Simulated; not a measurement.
**Y2Si3Rh: from the listed structure to its properties**

This session takes Y2Si3Rh and sets out to find the equilibrium cell and see whether it has a gap, which orbitals make up the states near it and how charge is shared.

Computed with an electronic-structure code (DFT r2SCAN, scalar-relativistic, plane waves, PAW, unless a step's input says otherwise).

## 1. The system as given

Symmetry: P6_3/mmc, No. 194, hexagonal system. Conventional cell: a = 8.180 Å, b = 8.180 Å, c = 7.943 Å, α = 90.00°, β = 90.00°, γ = 120.00°. Y (site symmetry -6m2) has 12 Si at 3.09 Å in its first shell of neighbours. Around Y (site symmetry mm2) lie 4 Rh at 3.03 to 3.17 Å and 8 Si at 3.04 to 3.13 Å. Around Si (site symmetry m) lie 2 Si at 2.37 Å and 1 Rh at 2.37 Å and 6 Y at 3.04 to 3.13 Å. Rh (site symmetry 3m) is surrounded by 3 Si at 2.37 Å.

As a file:

```
CELL_PARAMETERS angstrom
8.18049 0.00000 0.00000
-4.09024 7.08451 0.00000
0.00000 0.00000 7.94255
ATOMIC_POSITIONS crystal
Y 0.00000 0.00000 0.75000
Y 0.00000 0.00000 0.25000
Y 0.49141 0.98283 0.75000
Y 0.01717 0.50858 0.75000
Y 0.49141 0.50858 0.75000
Y 0.50858 0.01717 0.25000
Y 0.98283 0.49141 0.25000
Y 0.50858 0.49141 0.25000
Si 0.83307 0.66614 0.99947
Si 0.33386 0.16693 0.99947
Si 0.83307 0.16693 0.99947
Si 0.16693 0.33386 0.00053
Si 0.66614 0.83307 0.00053
Si 0.16693 0.83307 0.00053
Si 0.16693 0.33386 0.49947
Si 0.66614 0.83307 0.49947
Si 0.16693 0.83307 0.49947
Si 0.83307 0.66614 0.50053
Si 0.33386 0.16693 0.50053
Si 0.83307 0.16693 0.50053
Rh 0.66667 0.33333 0.96811
Rh 0.33333 0.66667 0.03189
Rh 0.33333 0.66667 0.46811
Rh 0.66667 0.33333 0.53189
```

The structure comes from the Materials Project (structure only).

(A quick probe on a coarse mesh, which set the mesh and smearing, is not shown.)

## 3. Full relaxation

Input file input.yaml:

```yaml
crystal:
  lattice:
    - [8.1804857007, 0.0, 0.0]
    - [-4.0902428503, 7.0845084321, 0.0]
    - [0.0, 0.0, 7.94255]
  atoms:
    - { symbol: "Y", position: [0.0, 0.0, 0.75] }
    - { symbol: "Y", position: [0.0, 0.0, 0.25] }
    - { symbol: "Y", position: [0.491415, 0.98283, 0.75] }
    - { symbol: "Y", position: [0.01717, 0.508585, 0.75] }
    - { symbol: "Y", position: [0.491415, 0.508585, 0.75] }
    - { symbol: "Y", position: [0.508585, 0.01717, 0.25] }
    - { symbol: "Y", position: [0.98283, 0.491415, 0.25] }
    - { symbol: "Y", position: [0.508585, 0.491415, 0.25] }
    - { symbol: Si, position: [0.833071, 0.666142, 0.999468] }
    - { symbol: Si, position: [0.333858, 0.166929, 0.999468] }
    - { symbol: Si, position: [0.833071, 0.166929, 0.999468] }
    - { symbol: Si, position: [0.166929, 0.333858, 0.000532] }
    - { symbol: Si, position: [0.666142, 0.833071, 0.000532] }
    - { symbol: Si, position: [0.166929, 0.833071, 0.000532] }
    - { symbol: Si, position: [0.166929, 0.333858, 0.499468] }
    - { symbol: Si, position: [0.666142, 0.833071, 0.499468] }
    - { symbol: Si, position: [0.166929, 0.833071, 0.499468] }
    - { symbol: Si, position: [0.833071, 0.666142, 0.500532] }
    - { symbol: Si, position: [0.333858, 0.166929, 0.500532] }
    - { symbol: Si, position: [0.833071, 0.166929, 0.500532] }
    - { symbol: Rh, position: [0.66666667, 0.33333333, 0.968108] }
    - { symbol: Rh, position: [0.33333333, 0.66666667, 0.031892] }
    - { symbol: Rh, position: [0.33333333, 0.66666667, 0.468108] }
    - { symbol: Rh, position: [0.66666667, 0.33333333, 0.531892] }
basis:
  ecutwfc: 500
kpoints:
  mp_grid: { grid: [6, 6, 6] }
hamiltonian:
  xc: r2scan
scf:
  occupations: { method: gaussian, width: 0.1 }
output:
  forces: true
  stress: true
  eigenvalues: true
relax:
  adjacent_minimum: "off"
  f_tol: 0.005
  max_steps: 80
  cell: { stress_tol: 0.05 }
```

Command:

```console
dft run input.yaml --threads 8 --pin off --max-ram 22528MiB --backend cpu --events-out ev --progress --plain --runs-dir out
```

The session goes on with these runs: bands, states and charges.

Q: Predict the outcome of this session. Wanted: relaxed cell; volume; gap; states at the Fermi level.

The runs gave:

| quantity | value |
| --- | --- |
| relaxed cell | a = 8.137 Å, b = 8.137 Å, c = 7.968 Å, α = 90.00°, β = 90.00°, γ = 120.00° |
| space group (0.01 Å) | P6_3/mmc (No. 194) |
| volume | 19.04 Å³/atom |
| gap | none (metal) |
| states at the Fermi level | 6.11 per eV per cell |

What this shows: Relaxation lowered the volume by 0.7 %. A measured lattice constant a of Y2Si3Rh is 8.131 Å (powder; “Positive and negative pressure effects on the magnetic ordering and the Kondo effect in the compound Ce2RhSi3”, 2007, arxiv:0707.2518); the calculated 8.137 Å misses it by +0.1 %. A measured lattice constant c of Y2Si3Rh is 7.893 Å (powder; “Positive and negative pressure effects on the magnetic ordering and the Kondo effect in the compound Ce2RhSi3”, 2007, arxiv:0707.2518); the calculated 7.968 Å misses it by +1.0 %. That is the cell relaxed with r2SCAN, without thermal expansion or zero-point motion. Bands cross the Fermi level: a metal at this level of theory. Of the projected weight within 0.25 eV of the Fermi level, the largest part is Y 4d (48 %) and Si 3p (29 %).

**Sources of the measured values.**

From “Positive and negative pressure effects on the magnetic ordering and the Kondo effect in the compound Ce2RhSi3”, 2007, arxiv:0707.2518, for a powder of Y2Si3Rh: lattice constant a 8.131 ± 0.004 Å; lattice constant c 7.893 ± 0.004 Å.

Wall time of the runs with 24 atoms in the input: r2SCAN single point (2 runs), 11 s to 2.2 min each; r2SCAN cell relaxation, 3.1 min. They ran on 8 threads of Intel Xeon Platinum 8259CL (Skylake/Cascade Lake). Each time covers all that its run computed. The hosts were shared, so the times are rough. The program was a development build.
